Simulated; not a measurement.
**Ti4O5: how settings move the results**

This session on Ti4O5 sets out to see how the SCF method moves the results.

Program: an electronic-structure code. Level of theory: DFT PBE, scalar-relativistic, plane waves, PAW. These are calculated values, not measurements.

2 further runs of the same task are left out: 2 that didn't finish.

## Step 1: The structure to begin with

Symmetry: I4/m, No. 87, tetragonal system. Conventional cell: a = 6.612 Å, b = 6.612 Å, c = 4.151 Å, α = 90.00°, β = 90.00°, γ = 90.00°. Around Ti (site symmetry m) lie 6 O at 2.01 to 2.14 Å. O (site symmetry m) has 5 Ti at 2.08 to 2.14 Å as nearest neighbours. O (site symmetry 4/m) is surrounded by 4 Ti at 2.01 Å.

As a file:

```
Ti O
1.0
    -3.30617    3.30617    2.07529
     3.30617   -3.30617    2.07529
     3.30617    3.30617   -2.07529
Ti O
4 5
Cartesian
  1.4319 4.0249 0.0000
  2.5874 1.4319 0.0000
  0.7187 1.8743 2.0753
  1.8743 -0.7187 2.0753
  -1.2514 2.7036 2.0753
  0.6026 2.0548 0.0000
  2.7036 1.2514 2.0753
  4.5576 0.6026 0.0000
  0.0000 0.0000 2.0753
```

The structure comes from the Materials Project (structure only); it is used as listed.

## Step 2: The base input

File input.yaml:

```yaml
crystal:
  lattice:
    - [-3.3061679222, 3.3061679222, 2.0752854791]
    - [3.3061679222, -3.3061679222, 2.0752854791]
    - [3.3061679222, 3.3061679222, -2.0752854791]
  atoms:
    - { symbol: Ti, position: [0.60869752, 0.21654752, 0.82524503] }
    - { symbol: Ti, position: [0.21654752, 0.39130248, 0.60785] }
    - { symbol: Ti, position: [0.78345248, 0.60869752, 0.39215] }
    - { symbol: Ti, position: [0.39130248, 0.78345248, 0.17475497] }
    - { symbol: O, position: [0.90887014, 0.31074964, 0.21961978] }
    - { symbol: O, position: [0.31074964, 0.09112985, 0.40187949] }
    - { symbol: O, position: [0.68925036, 0.90887014, 0.59812051] }
    - { symbol: O, position: [0.09112985, 0.68925036, 0.78038022] }
    - { symbol: O, position: [0.5, 0.5, 0.0] }
basis:
  ecutwfc: 420
kpoints:
  mp_grid: { grid: [10, 10, 10] }
hamiltonian:
  xc: pbe
scf:
  occupations: { method: gaussian, width: 0.1 }
output:
  forces: true
  stress: true
  eigenvalues: true
  populations: true
  write_density: true
  write_potential: true
  elf: true
  volumetric_format: npy
```


## Step 3: SCF method set to broyden

File input.yaml:

```yaml
crystal:
  lattice:
    - [-3.3061679222, 3.3061679222, 2.0752854791]
    - [3.3061679222, -3.3061679222, 2.0752854791]
    - [3.3061679222, 3.3061679222, -2.0752854791]
  atoms:
    - { symbol: Ti, position: [0.6086975175, 0.2165475175, 0.825245035] }
    - { symbol: Ti, position: [0.2165475175, 0.3913024825, 0.60785] }
    - { symbol: Ti, position: [0.7834524825, 0.6086975175, 0.39215] }
    - { symbol: Ti, position: [0.3913024825, 0.7834524825, 0.174754965] }
    - { symbol: O, position: [0.908870145, 0.3107496375, 0.2196197825] }
    - { symbol: O, position: [0.3107496375, 0.091129855, 0.4018794925] }
    - { symbol: O, position: [0.6892503625, 0.908870145, 0.5981205075] }
    - { symbol: O, position: [0.091129855, 0.6892503625, 0.7803802175] }
    - { symbol: O, position: [0.5, 0.5, 0.0] }
basis:
  ecutwfc: 420
kpoints:
  mp_grid: { grid: [10, 10, 10] }
hamiltonian:
  xc: pbe
scf:
  occupations: { method: gaussian, width: 0.1 }
  mixing: { algorithm: broyden }
  max_iter: 120
  lower_state_search: "off"
  initial_density: { chi_scale: 0, normalization: atom }
output:
  forces: true
  stress: true
  eigenvalues: true
```

Started as:

```bash
> dft run input.yaml --threads 2 --pin off --max-ram 5120MiB --backend cpu --events-out ev --progress --plain --runs-dir out
```

Log, shortened:

```text
Warning: RAYON_NUM_THREADS=2 ignored (pool sized by the plan → 2); use --threads N
[...]
Pseudopotentials: kind: paw
Pseudopotential: Ti, paw, valence charge 12, recommended cutoff 420 eV (normal), Ti.paw
Pseudopotential: O, paw, valence charge 6, recommended cutoff 420 eV (normal), O.paw
Functional definition: PBE
[...]
Crystal: 9 atoms, lattice volume = 90.738 Å³
Basis set: ecut = 420 eV, 1759 PW (Γ), exchange–correlation on 72×72×72 points (8 copies of the dense FFT grid, shifted against one another)
Bands: 48, of which v1, the nominal top of the filled ones, is band 39 counted from 1 (38 counted from 0)
Symmetry: 8 space group operations
Space group: I4/m (ITA 87), of the structure as read, at distance tolerance 4.5e-5 Å
k-points: 144 of 1000
[...]
SCF iter   1: F=—  HF=-12854.460051 eV  |F-HF|=—  |Δ(HF+E_count)|=         —  Δρ=1.67e-1  dr2=2.62e1  ethr=3.10e-3  ⟨swp⟩=4.1  Hψ=25550  notcnv=0
[...]
SCF iter  12: F=-12847.793145 eV  HF=-12847.793145 eV  |F-HF|=1.84e-9  |Δ(HF+E_count)|=   2.45e-7  Δρ=6.97e-6  dr2=2.85e-8  ethr=1.28e-10  ⟨swp⟩=14.4  Hψ=32231  notcnv=0
[...]
SCF converged after 12 iterations
Stability not checked: this state was not tested for a lower state beside it, because the mixer in use, unlike msr1, does not test its closes by its own steps (another_mixer; see scf.mixing.algorithm and scf.lower_state_search)
Free energy (F): -12847.793145 eV
[...]
E sigma→0 (E₀):  -12847.783593 eV
Entropy (-TS):   -0.019105 eV (-2.123 meV/atom)
Fermi energy:    15.309878 eV
[...]
--- Forces (eV/Å), atoms counted from 1 ---
  atom   1  Ti     0.00145046    -0.06650169     0.00000000
  atom   2  Ti     0.06650169     0.00145046     0.00000000
  atom   3  Ti    -0.06650169    -0.00145046     0.00000000
  atom   4  Ti    -0.00145046     0.06650169     0.00000000
  atom   5  O     -0.10272565    -0.05913790     0.00000000
  atom   6  O      0.05913790    -0.10272565     0.00000000
  atom   7  O     -0.05913790     0.10272565     0.00000000
  atom   8  O      0.10272565     0.05913790     0.00000000
[...]
--- Stress (GPa, compression-positive) ---
        2.475380       0.000000       0.000000
       -0.000000       2.475380      -0.000000
        0.000000       0.000000       2.782515
  P = ⅓ Tr σ = 2.5778 GPa (25.778 kbar)
--- Band table (eV; the first three rows and the last of 144) ---
[...]
```

It took 61 s on 2 threads of Intel Xeon at 2.50GHz (Skylake/Cascade Lake), shared host; peak memory 0.69 GiB.

Result: -1427.5315 eV/atom at zero smearing, pressure 2.58 GPa, largest force 0.119 eV/Å and no gap on the mesh.

## Step 4: SCF method set to msr1

input.yaml, as its differences from that of step 3:

```diff
@@ -23,3 +23,3 @@
   occupations: { method: gaussian, width: 0.1 }
-  mixing: { algorithm: broyden }
+  mixing: { algorithm: msr1 }
   max_iter: 120
```

Started as:

```bash
> dft run input.yaml --threads 2 --pin off --max-ram 5120MiB --backend cpu --events-out ev --progress --plain --runs-dir out
```

Log, shortened:

```text
Warning: RAYON_NUM_THREADS=2 ignored (pool sized by the plan → 2); use --threads N
[...]
Pseudopotentials: kind: paw
Pseudopotential: Ti, paw, valence charge 12, recommended cutoff 420 eV (normal), Ti.paw
Pseudopotential: O, paw, valence charge 6, recommended cutoff 420 eV (normal), O.paw
Functional definition: PBE
[...]
Crystal: 9 atoms, lattice volume = 90.738 Å³
Basis set: ecut = 420 eV, 1759 PW (Γ), exchange–correlation on 72×72×72 points (8 copies of the dense FFT grid, shifted against one another)
Bands: 48, of which v1, the nominal top of the filled ones, is band 39 counted from 1 (38 counted from 0)
Symmetry: 8 space group operations
Space group: I4/m (ITA 87), of the structure as read, at distance tolerance 4.5e-5 Å
k-points: 144 of 1000
[...]
SCF iter   1: F=—  HF=-12854.460052 eV  |F-HF|=—  |Δ(HF+E_count)|=         —  Δρ=1.67e-1  dr2=2.62e1  ethr=3.10e-3  ⟨swp⟩=4.1  Hψ=25550  notcnv=0
[...]
SCF converged after 12 iterations
Free energy (F): -12847.793145 eV
[...]
E sigma→0 (E₀):  -12847.783593 eV
Entropy (-TS):   -0.019105 eV (-2.123 meV/atom)
Fermi energy:    15.309888 eV
[...]
--- Forces (eV/Å), atoms counted from 1 ---
  atom   1  Ti     0.00145706    -0.06649574     0.00000000
  atom   2  Ti     0.06649574     0.00145706     0.00000000
  atom   3  Ti    -0.06649574    -0.00145706     0.00000000
  atom   4  Ti    -0.00145706     0.06649574     0.00000000
  atom   5  O     -0.10276724    -0.05912350     0.00000000
  atom   6  O      0.05912350    -0.10276724     0.00000000
  atom   7  O     -0.05912350     0.10276724     0.00000000
  atom   8  O      0.10276724     0.05912350     0.00000000
[...]
--- Stress (GPa, compression-positive) ---
        2.475396      -0.000000       0.000000
        0.000000       2.475396       0.000000
        0.000000      -0.000000       2.782483
  P = ⅓ Tr σ = 2.5778 GPa (25.778 kbar)
--- Band table (eV; the first three rows and the last of 144) ---
[...]
```

Wall time 63 s (2 threads of Intel Xeon at 2.50GHz (Skylake/Cascade Lake), shared host); peak memory 0.69 GiB.

Result: -1427.5315 eV/atom at zero smearing, pressure 2.58 GPa, largest force 0.119 eV/Å and no gap on the mesh.

## Step 5: SCF method: direct-min

input.yaml, as its differences from that of step 4:

```diff
@@ -23,6 +23,3 @@
   occupations: { method: gaussian, width: 0.1 }
-  mixing: { algorithm: msr1 }
-  max_iter: 120
-  lower_state_search: "off"
-  initial_density: { chi_scale: 0, normalization: atom }
+  algorithm: direct_min
 output:
```

Started as:

```bash
> dft run input.yaml --threads 2 --pin off --max-ram 5120MiB --backend cpu --events-out ev --progress --plain --runs-dir out
```

Log, shortened:

```text
Warning: RAYON_NUM_THREADS=2 ignored (pool sized by the plan → 2); use --threads N
[...]
Pseudopotentials: kind: paw
Pseudopotential: Ti, paw, valence charge 12, recommended cutoff 420 eV (normal), Ti.paw
Pseudopotential: O, paw, valence charge 6, recommended cutoff 420 eV (normal), O.paw
Functional definition: PBE
[...]
Crystal: 9 atoms, lattice volume = 90.738 Å³
Basis set: ecut = 420 eV, 1759 PW (Γ), exchange–correlation on 72×72×72 points (8 copies of the dense FFT grid, shifted against one another)
Bands: 48, of which v1, the nominal top of the filled ones, is band 39 counted from 1 (38 counted from 0)
Symmetry: 8 space group operations
Space group: I4/m (ITA 87), of the structure as read, at distance tolerance 4.5e-5 Å
k-points: 144 of 1000
[...]
SCF iter   1: F=—  HF=-12847.790239 eV  |F-HF|=—  |Δ(HF+E_count)|=         —  Δρ=5.95e-3  dr2=1.28e-2  ethr=1.77e-3  ⟨swp⟩=4.7  Hψ=27242  notcnv=0
[...]
Free energy (F): -12847.793145 eV
[...]
E sigma→0 (E₀):  -12847.783593 eV
Entropy (-TS):   -0.019104 eV (-2.123 meV/atom)
Fermi energy:    15.309934 eV
[...]
--- Forces (eV/Å), atoms counted from 1 ---
  atom   1  Ti     0.00153020    -0.06642604     0.00000000
  atom   2  Ti     0.06642604     0.00153020    -0.00000000
  atom   3  Ti    -0.06642604    -0.00153020     0.00000000
  atom   4  Ti    -0.00153020     0.06642604     0.00000000
  atom   5  O     -0.10281471    -0.05912003     0.00000000
  atom   6  O      0.05912003    -0.10281471    -0.00000000
  atom   7  O     -0.05912003     0.10281471    -0.00000000
  atom   8  O      0.10281471     0.05912003     0.00000000
[...]
--- Stress (GPa, compression-positive) ---
        2.476060      -0.000003       0.000000
        0.000003       2.476060      -0.000000
        0.000000      -0.000000       2.782639
  P = ⅓ Tr σ = 2.5783 GPa (25.783 kbar)
--- Band table (eV; the first three rows and the last of 144) ---
[...]
```

Wall time 2.5 min (2 threads of Intel Xeon at 2.50GHz (Skylake/Cascade Lake), shared host); peak memory 1.8 GiB.

This run gives -1427.5315 eV/atom at zero smearing, pressure 2.58 GPa, largest force 0.119 eV/Å and no gap on the mesh.

## Step 6: SCF method set to davidson

input.yaml, as its differences from that of step 5:

```diff
@@ -23,3 +23,3 @@
   occupations: { method: gaussian, width: 0.1 }
-  algorithm: direct_min
+  eigensolver: { kind: davidson }
 output:
```

Started as:

```bash
> dft run input.yaml --threads 2 --pin off --max-ram 5120MiB --backend cpu --events-out ev --progress --plain --runs-dir out
```

Log, shortened:

```text
Warning: RAYON_NUM_THREADS=2 ignored (pool sized by the plan → 2); use --threads N
[...]
Pseudopotentials: kind: paw
Pseudopotential: Ti, paw, valence charge 12, recommended cutoff 420 eV (normal), Ti.paw
Pseudopotential: O, paw, valence charge 6, recommended cutoff 420 eV (normal), O.paw
Functional definition: PBE
[...]
Crystal: 9 atoms, lattice volume = 90.738 Å³
Basis set: ecut = 420 eV, 1759 PW (Γ), exchange–correlation on 72×72×72 points (8 copies of the dense FFT grid, shifted against one another)
Bands: 48, of which v1, the nominal top of the filled ones, is band 39 counted from 1 (38 counted from 0)
Symmetry: 8 space group operations
Space group: I4/m (ITA 87), of the structure as read, at distance tolerance 4.5e-5 Å
k-points: 144 of 1000
[...]
SCF iter   1: F=—  HF=-12847.790242 eV  |F-HF|=—  |Δ(HF+E_count)|=         —  Δρ=5.95e-3  dr2=1.28e-2  ethr=1.77e-3  ⟨swp⟩=4.7  Hψ=27242  notcnv=0
[...]
SCF converged after 6 iterations
Free energy (F): -12847.793145 eV
[...]
E sigma→0 (E₀):  -12847.783593 eV
Entropy (-TS):   -0.019105 eV (-2.123 meV/atom)
Fermi energy:    15.309890 eV
[...]
--- Forces (eV/Å), atoms counted from 1 ---
  atom   1  Ti     0.00158781    -0.06647662     0.00000000
  atom   2  Ti     0.06647662     0.00158781     0.00000000
  atom   3  Ti    -0.06647662    -0.00158781     0.00000000
  atom   4  Ti    -0.00158781     0.06647662     0.00000000
  atom   5  O     -0.10278923    -0.05913484     0.00000000
  atom   6  O      0.05913484    -0.10278923     0.00000000
  atom   7  O     -0.05913484     0.10278923     0.00000000
  atom   8  O      0.10278923     0.05913484     0.00000000
[...]
--- Stress (GPa, compression-positive) ---
        2.475473      -0.000000       0.000000
        0.000000       2.475473       0.000000
        0.000000       0.000000       2.782538
  P = ⅓ Tr σ = 2.5778 GPa (25.778 kbar)
--- Band table (eV; the first three rows and the last of 144) ---
[...]
```

It took 85 s on 2 threads of Intel Xeon at 2.50GHz (Skylake/Cascade Lake), shared host; peak memory 0.66 GiB.

Result: -1427.5315 eV/atom at zero smearing, pressure 2.58 GPa, largest force 0.119 eV/Å and no gap on the mesh.

## Step 7: The sweep of the SCF method side by side

Broyden and MSR1 are mixers and start from plain atomic densities here; direct minimisation and the Davidson eigensolver start from the program's default start, so the two pairs are not like for like.

| SCF method | converged | SCF cycles | energy above the lowest (meV/atom) | CPU time |
| --- | --- | --- | --- | --- |
| broyden | yes | 12 | 0.00 | 1.9 min |
| msr1 | yes | 12 | 0.00 | 1.9 min |
| direct-min | yes | 5 | 0.00 | 4.4 min |
| davidson | yes | 6 | 0.00 | 2.5 min |

CPU times come from a shared host, so they are rough.

Residual dr2 (eV) at cycles 1, 3, 5 and 9:

```
SCF method        1        3        5        9
   broyden  2.6e+01  4.6e-01  2.0e-02  5.2e-05
      msr1  2.6e+01  4.7e-01  1.8e-02  3.0e-06
direct-min  1.3e-02  6.4e-05  2.9e-08     done
  davidson  1.3e-02  8.3e-05  1.0e-07     done
```

## Step 8: What came out

```
                 quantity              value
fewest cycles, SCF method  5 with direct-min
```

What this shows: For the SCF method, the fewest cycles, 5, come with direct-min; the most, 12, with broyden and msr1. All converged runs end on the same energy: here the setting changes the path, not the answer. Spin polarisation is off in the runs that give these values; a magnetic solution could lie lower.
